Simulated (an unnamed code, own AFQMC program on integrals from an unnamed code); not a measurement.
# LiSe+ (singlet): quantum Monte Carlo beside coupled cluster, cc-pVDZ, part 2 of 3

unnamed code, Gaussian basis, and an in-house AFQMC program on its integrals; all values are calculated; cc-pVDZ, frozen cores. Earlier steps stand in the parts before.

## Step 13: CCSD(T) on RHF

Input file in.yaml:

```yaml
crystal:
  periodic: [false, false, false]
  atoms:
    - {symbol: Se, position_ang: [0.000000, 0.000000, 0.000000]}
    - {symbol: Li, position_ang: [0.000000, 0.000000, 2.560600]}
basis:
  gaussian: {orbitals: def2-TZVPP}
total_charge: 1
magnetization: {spin_polarized: false}
correlation: {method: ccsd_t, electrons: outside_noble_gas}
```

Run with:

```console
> dft run in.yaml --threads 1 --pin off --events-out ev --progress --plain --max-ram 1843MiB
```

The log of the run, shortened:

```text
Functional definition: HF
  name "HF"
  cite "Fock, Z. Phys. 61, 126 (1930) doi:10.1007/BF01340294"
  parent pbe
[...]
470 factors; integrals over basis functions are off by at most 1.1e-3 eV
[...]
mean field -65498.24279974 eV, -2407.0160265869 hartree, gradient 2.2e-6 eV, S^2 0.000000; 5 other end points of the search recorded, 0 dependent functions left out; unrestricted orbitals would lower it
[...]
reference -65498.24279974 eV, -2407.0160265869 hartree; 3, 3 occupied and 49, 49 virtual orbitals, 470 factors
second order -3.13424500 eV of doubles, -0.00000000 eV of singles
cycle   1  -3.93095481 eV  change   -1.0e-1 eV  update   1.7e-2
[...]
cycle  13  -3.94562904 eV  change    5.1e-7 eV  update   1.6e-6
perturbative correction -0.19125822 eV, -0.0070286100 hartree
Total energy: -65502.37968700 eV, -2407.1680543896 hartree
```

Wall time 1.3 s (1 thread of Intel Xeon 6975P-C (Granite Rapids), shared host).

From the report: correlation -4.1369 eV; T1 0.010; largest double amplitude 0.28.

## Step 14: CCSD(T) on RHF

in.yaml, as its differences from that of step 13:

```diff
@@ -6,3 +6,3 @@
 basis:
-  gaussian: {orbitals: def2-TZVPP}
+  gaussian: {orbitals: "def2-QZVPP.json"}
 total_charge: 1
```

Same command.

The log of the run, shortened:

```text
Functional definition: HF
  name "HF"
  cite "Fock, Z. Phys. 61, 126 (1930) doi:10.1007/BF01340294"
  parent pbe
[...]
789 factors; integrals over basis functions are off by at most 7.7e-4 eV
[...]
mean field -65499.56275013 eV, -2407.0645338689 hartree, gradient 5.0e-6 eV, S^2 0.000000; 5 other end points of the search recorded, 0 dependent functions left out; unrestricted orbitals would lower it
[...]
reference -65499.56275013 eV, -2407.0645338689 hartree; 3, 3 occupied and 106, 106 virtual orbitals, 789 factors
second order -3.46416079 eV of doubles, -0.00000000 eV of singles
cycle   1  -4.20794270 eV  change   -3.2e-1 eV  update   2.3e-2
[...]
cycle  13  -4.22245533 eV  change   -1.5e-6 eV  update   2.4e-6
perturbative correction -0.21308598 eV, -0.0078307655 hartree
Total energy: -65503.99829144 eV, -2407.2275370058 hartree
```

Wall time 8 s (1 thread of Intel Xeon 6975P-C (Granite Rapids), shared host); peak memory 0.45 GiB.

From the report: correlation -4.4355 eV; T1 0.010; largest double amplitude 0.26.

## Step 15: Phaseless AFQMC, CISD trial on RHF

It reads the integrals that the CCSD(T) run on this determinant wrote.

Run with:

```console
> afqmc ham --method phaseless --trial cisd --walkers 190 --populations 1 --least-time 40 --time-step 0.005 --steps-per-block 50 --equilibration-blocks 28 --max-blocks 300 --target-error 0.00029 --factor-cut 1e-05 --seed 2567 --release-times 0.24,0.51,0.99,1.62,2.4 --release-step 0.03 --release-every 4 --taylor-order 6
```

The log of the run:

```text
orbitals 26  electrons 3 3  factors 180 of 459
reference energy -2406.98597275 Eh
CCSD correlation -0.11187928 Eh in 14 cycles, weight of the determinant in the CISD state 0.8318
energy of the start -2407.097852 Eh
 block  time / (1/Eh)  mean weight  energy / Eh
     1     0.250  0.9996  -2407.097063
     2     0.500  1.0006  -2407.097304
     3     0.750  0.9997  -2407.098234
     4     1.000  1.0004  -2407.098314
     5     1.250  1.0003  -2407.098736
     6     1.500  0.9992  -2407.099394
     7     1.750  0.9996  -2407.099441
     8     2.000  1.0004  -2407.099998
     9     2.250  0.9996  -2407.101639
    10     2.500  0.9996  -2407.100508
    17     4.250  1.0002  -2407.099580
    25     6.250  0.9997  -2407.101955
    33     8.250  0.9995  -2407.102407
    41    10.250  1.0003  -2407.100922
    49    12.250  0.9993  -2407.102359
    57    14.250  1.0004  -2407.101314
    65    16.250  1.0011  -2407.102139
    73    18.250  1.0004  -2407.101959
    81    20.250  1.0008  -2407.107807
    89    22.250  1.0004  -2407.105910
    97    24.250  0.9999  -2407.102492
   105    26.250  1.0005  -2407.103444
   113    28.250  1.0013  -2407.107095
   121    30.250  0.9993  -2407.108015
   129    32.250  1.0003  -2407.101908
   137    34.250  1.0013  -2407.103082
   145    36.250  1.0003  -2407.102949
   153    38.250  0.9994  -2407.105733
   161    40.250  0.9990  -2407.101828
   169    42.250  0.9997  -2407.105473
   177    44.250  0.9997  -2407.107508
   185    46.250  0.9995  -2407.102709
   193    48.250  0.9991  -2407.105553
   201    50.250  0.9996  -2407.104287
   209    52.250  0.9985  -2407.107147
   217    54.250  0.9988  -2407.105419
   225    56.250  1.0007  -2407.103857
   233    58.250  1.0003  -2407.104745
   241    60.250  0.9999  -2407.106004
   249    62.250  0.9990  -2407.105026
   257    64.250  1.0000  -2407.105942
   265    66.250  1.0003  -2407.107188
   273    68.250  0.9998  -2407.107046
   281    70.250  1.0003  -2407.106292
   289    72.250  0.9998  -2407.104156
   297    74.250  0.9993  -2407.105317
   305    76.250  0.9993  -2407.103161
   313    78.250  1.0001  -2407.103870
   321    80.250  1.0001  -2407.108391
blocks merged  error / Eh  count
     1  0.000149  300
     2  0.000196  150
     4  0.000263  75
     8  0.000329  37
    16  0.000408  18
    32  0.000456  9
released: time / (1/Eh)  energy / Eh  error  mean overlap
  0.24  -2407.104947  0.000331  0.9968
  0.51  -2407.105045  0.000327  0.9956
  0.99  -2407.104996  0.000319  0.9935
  1.62  -2407.104841  0.000309  0.9871
  2.40  -2407.104560  0.000475  0.9957
energy -2407.104740 +/- 0.000408 Eh
```

Hardware: 1 thread of Intel Xeon 6975P-C (Granite Rapids), shared host.

Energy -65500.6568 ± 0.0111 eV. The run doesn't count as converged. Caveats: constraint bias not in the error; halves of the run differ.

## Step 16: Phaseless AFQMC, single-determinant trial on RHF

It reads the integrals that the CCSD(T) run on this determinant wrote.

Run with:

```console
> afqmc ham --method phaseless --trial hf --walkers 380 --populations 1 --least-time 40 --time-step 0.005 --steps-per-block 20 --equilibration-blocks 112 --max-blocks 600 --target-error 0.00087 --factor-cut 1e-05 --seed 2653 --taylor-order 6
```

The log of the run:

```text
orbitals 26  electrons 3 3  factors 180 of 459
reference energy -2406.98597275 Eh
CCSD correlation -0.11187928 Eh in 14 cycles, weight of the determinant in the CISD state 0.8318
energy of the start -2406.985973 Eh
 block  time / (1/Eh)  mean weight  energy / Eh
     1     0.100  0.9999  -2407.001527
     2     0.200  1.0006  -2407.016706
     3     0.300  1.0007  -2407.026711
     4     0.400  1.0007  -2407.036332
     5     0.500  1.0004  -2407.043354
     6     0.600  1.0005  -2407.049895
     7     0.700  1.0004  -2407.053884
     8     0.800  1.0003  -2407.062214
     9     0.900  1.0014  -2407.066634
    10     1.000  1.0002  -2407.072569
    18     1.800  1.0000  -2407.084539
    35     3.500  1.0000  -2407.079597
    52     5.200  1.0007  -2407.091767
    69     6.900  1.0003  -2407.092140
    86     8.600  1.0005  -2407.092946
   103    10.300  1.0006  -2407.108165
   120    12.000  1.0006  -2407.097689
   137    13.700  0.9999  -2407.103936
   154    15.400  0.9991  -2407.087943
   171    17.100  0.9998  -2407.100795
   188    18.800  1.0003  -2407.101561
   205    20.500  1.0006  -2407.108486
   222    22.200  0.9996  -2407.114371
   239    23.900  1.0002  -2407.097320
   256    25.600  0.9999  -2407.098110
   273    27.300  1.0001  -2407.118777
   290    29.000  0.9999  -2407.113860
   307    30.700  1.0008  -2407.118085
   324    32.400  0.9996  -2407.098085
   341    34.100  1.0004  -2407.113584
   358    35.800  0.9999  -2407.129129
   375    37.500  1.0003  -2407.120355
   392    39.200  0.9995  -2407.104170
   409    40.900  0.9997  -2407.117451
   426    42.600  1.0003  -2407.114876
   443    44.300  0.9999  -2407.089131
   460    46.000  1.0006  -2407.119680
   477    47.700  0.9998  -2407.107635
   494    49.400  1.0006  -2407.119743
   511    51.100  1.0002  -2407.117803
   528    52.800  0.9992  -2407.111392
   545    54.500  1.0007  -2407.156690
   562    56.200  0.9996  -2407.112943
   579    57.900  0.9998  -2407.106794
   596    59.600  0.9999  -2407.101828
   613    61.300  0.9998  -2407.097501
   630    63.000  1.0002  -2407.109372
   647    64.700  0.9997  -2407.113532
   664    66.400  1.0000  -2407.116813
   681    68.100  1.0001  -2407.106525
   698    69.800  1.0005  -2407.104392
blocks merged  error / Eh  count
     1  0.000464  600
     2  0.000616  300
     4  0.000811  150
     8  0.001071  75
    16  0.001371  37
    32  0.001733  18
    64  0.002426  9
energy -2407.110121 +/- 0.001733 Eh
```

Energy -65500.8032 ± 0.0472 eV. The run doesn't count as converged. Caveats: constraint bias not in the error; error not settled; error above the target. The error still grows with block length (0.0373 to 0.0660 eV), so the bar may be too small.

## Step 17: Free-projection AFQMC, CISD trial on RHF

It reads the integrals that the CCSD(T) run on this determinant wrote.

Run with:

```console
> afqmc ham --method free --trial cisd --walkers 190 --time-step 0.03 --max-blocks 80 --target-error 0.00029 --factor-cut 1e-05 --seed 100 --times 0,0.3,0.6,1.2,1.8,2.4,3.6,4.8,6 --taylor-order 8
```

The log of the run:

```text
orbitals 26  electrons 3 3  factors 180 of 459
reference energy -2406.98597275 Eh
CCSD correlation -0.11187928 Eh in 14 cycles, weight of the determinant in the CISD state 0.8318
repeat  energy at the last time / Eh  error
    10  -2407.102762  0.000621
    20  -2407.102554  0.000585
    30  -2407.103080  0.000547
    40  -2407.103531  0.000525
    50  -2407.103604  0.000454
    60  -2407.103803  0.000456
    70  -2407.103719  0.000419
    80  -2407.103704  0.000382
time / (1/Eh)  energy / Eh  error  mean overlap
  0.00  -2407.097729  0.000066  1.2018
  0.30  -2407.100417  0.000088  1.1974
  0.60  -2407.101753  0.000090  1.1953
  1.20  -2407.102879  0.000088  1.2019
  1.80  -2407.103314  0.000122  1.2005
  2.40  -2407.103602  0.000151  1.2100
  3.60  -2407.103805  0.000204  1.2174
  4.80  -2407.103796  0.000321  1.2255
  6.00  -2407.103704  0.000382  1.2476
energy -2407.103704 +/- 0.000382 Eh
```

Energy -65500.6286 ± 0.0104 eV. Caveats: remainder of the start not in the error.

## Step 18: Phaseless AFQMC, first-order trial on RHF (settings varied)

It reads the integrals that the CCSD(T) run on this determinant wrote.

Run with:

```console
> afqmc ham --method phaseless --trial mp1 --walkers 20 --populations 1 --least-time 40 --time-step 0.01 --steps-per-block 25 --equilibration-blocks 40 --max-blocks 160 --target-error 0.00058 --factor-cut 0.001 --seed 6904 --taylor-order 6
```

The log of the run:

```text
orbitals 26  electrons 3 3  factors 117 of 459
reference energy -2406.98597275 Eh
CCSD correlation -0.11186891 Eh in 14 cycles, weight of the determinant in the CISD state 0.8321
energy of the start -2407.070723 Eh
 block  time / (1/Eh)  mean weight  energy / Eh
     1     0.250  1.0010  -2407.075828
     2     0.500  1.0014  -2407.080810
     3     0.750  0.9970  -2407.082943
     4     1.000  0.9993  -2407.084084
     5     1.250  1.0003  -2407.084592
     6     1.500  0.9955  -2407.084873
     7     1.750  0.9997  -2407.089565
     8     2.000  1.0007  -2407.091379
     9     2.250  0.9983  -2407.090378
    10     2.500  0.9970  -2407.098859
    11     2.750  0.9987  -2407.098038
    16     4.000  1.0024  -2407.106568
    21     5.250  0.9944  -2407.096683
    26     6.500  0.9989  -2407.113133
    31     7.750  0.9942  -2407.104231
    36     9.000  0.9968  -2407.107182
    41    10.250  1.0041  -2407.103471
    46    11.500  1.0013  -2407.103328
    51    12.750  0.9982  -2407.110471
    56    14.000  0.9979  -2407.098017
    61    15.250  1.0019  -2407.112102
    66    16.500  1.0046  -2407.101686
    71    17.750  1.0056  -2407.102240
    76    19.000  0.9970  -2407.097884
    81    20.250  1.0006  -2407.111592
    86    21.500  1.0028  -2407.109435
    91    22.750  0.9965  -2407.096038
    96    24.000  1.0025  -2407.113416
   101    25.250  1.0055  -2407.099436
   106    26.500  0.9988  -2407.102976
   111    27.750  0.9996  -2407.093549
   116    29.000  0.9943  -2407.110218
   121    30.250  0.9979  -2407.112279
   126    31.500  0.9937  -2407.109521
   131    32.750  0.9978  -2407.152665
   136    34.000  0.9990  -2407.122013
   141    35.250  1.0040  -2407.140483
   146    36.500  1.0024  -2407.099085
   151    37.750  0.9963  -2407.099663
   156    39.000  1.0005  -2407.115773
   161    40.250  1.0003  -2407.145453
   166    41.500  1.0002  -2407.124265
   171    42.750  1.0009  -2407.116998
   176    44.000  0.9971  -2407.100748
   181    45.250  1.0027  -2407.104657
   186    46.500  0.9995  -2407.097632
   191    47.750  1.0033  -2407.102809
   196    49.000  1.0029  -2407.116344
blocks merged  error / Eh  count
     1  0.001144  160
     2  0.001470  80
     4  0.001905  40
     8  0.002397  20
    16  0.002725  10
energy -2407.111588 +/- 0.002397 Eh
```

Hardware: 1 thread of Intel Xeon 6975P-C (Granite Rapids), shared host.

Energy -65500.8432 ± 0.0652 eV. The run doesn't count as converged. Caveats: constraint bias not in the error; error not settled; error above the target.

## Step 19: UHF

Input file in.yaml:

```yaml
crystal:
  periodic: [false, false, false]
  atoms:
    - {symbol: Se, position_ang: [0.000000, 0.000000, 0.000000]}
    - {symbol: Li, position_ang: [0.000000, 0.000000, 2.560600]}
basis:
  gaussian: {orbitals: cc-pVDZ}
total_charge: 1
magnetization: {spin_polarized: true, initial_magnetization: 0}
hamiltonian: {xc: hf}
output: {orbitals: {seedname: orbitals}}
```

Run with:

```console
> dft run in.yaml --threads 1 --pin off --events-out ev --progress --plain --max-ram 1843MiB
```

The log of the run, shortened:

```text
Functional definition: HF
  name "HF"
  cite "Fock, Z. Phys. 61, 126 (1930) doi:10.1007/BF01340294"
  parent pbe
[...]
459 factors; integrals over basis functions are off by at most 3.4e-4 eV
[...]
mean field -65499.01506409 eV, -2407.0444067782 hartree, gradient 2.3e-5 eV, S^2 1.017801; 8 other end points of the search recorded, 0 dependent functions left out
reference -65499.01506409 eV, -2407.0444067782 hartree; 18, 18 occupied and 23, 23 virtual orbitals, 459 factors
Total energy: -65499.01506409 eV, -2407.0444067782 hartree
```

Wall time 0.87 s (1 thread of Intel Xeon 6975P-C (Granite Rapids), shared host).

From the report: ⟨S²⟩ of the determinant 1.018 (pure singlet: 0.00). The determinant is far from a pure spin state, so its energy mixes those of several spin states (harmless only where they are near-degenerate, as at dissociation).

## Step 20: CCSD(T) on UHF

in.yaml, as its differences from that of step 19:

```diff
@@ -9,3 +9,2 @@
 magnetization: {spin_polarized: true, initial_magnetization: 0}
-hamiltonian: {xc: hf}
-output: {orbitals: {seedname: orbitals}}
+correlation: {method: ccsd_t, electrons: outside_noble_gas, hamiltonian_folder: ham}
```

The command is unchanged.

The log of the run, shortened:

```text
Functional definition: HF
  name "HF"
  cite "Fock, Z. Phys. 61, 126 (1930) doi:10.1007/BF01340294"
  parent pbe
[...]
459 factors; integrals over basis functions are off by at most 3.4e-4 eV
[...]
mean field -65499.01506409 eV, -2407.0444067782 hartree, gradient 6.5e-7 eV, S^2 1.017801; 17 other end points of the search recorded, 0 dependent functions left out
determinant -65499.01506409 eV, -2407.0444067782 hartree, with singles and doubles -65501.51961968 eV, -2407.1364474987 hartree
[...]
second order -1.88847483 eV of doubles, -0.00000000 eV of singles
cycle   1  -2.50722640 eV  change   -4.1e-2 eV  update   1.2e-2
[...]
cycle  12  -2.51681935 eV  change   -1.3e-6 eV  update   2.4e-6
perturbative correction -0.14985910 eV, -0.0055072205 hartree
WARN: the results are in doubt because among natural orbitals full CI differs from the method by +0.806 eV
Total energy: -65501.68174254 eV, -2407.1424054038 hartree
In doubt: among natural orbitals full CI differs from the method by +0.806 eV
```

Run time: 2.9 s. Hardware: 1 thread of Intel Xeon 6975P-C (Granite Rapids), shared host.

From the report: ⟨S²⟩ of the determinant 1.018 (pure singlet: 0.00); correlation -2.6667 eV; T1 0.007; largest double amplitude 0.28. The determinant is far from a pure spin state, so its energy mixes those of several spin states (harmless only where they are near-degenerate, as at dissociation). The program marks this result as in doubt; its last lines say why.

This run also writes the integrals to the folder ham.

[end of part 2 of 3]
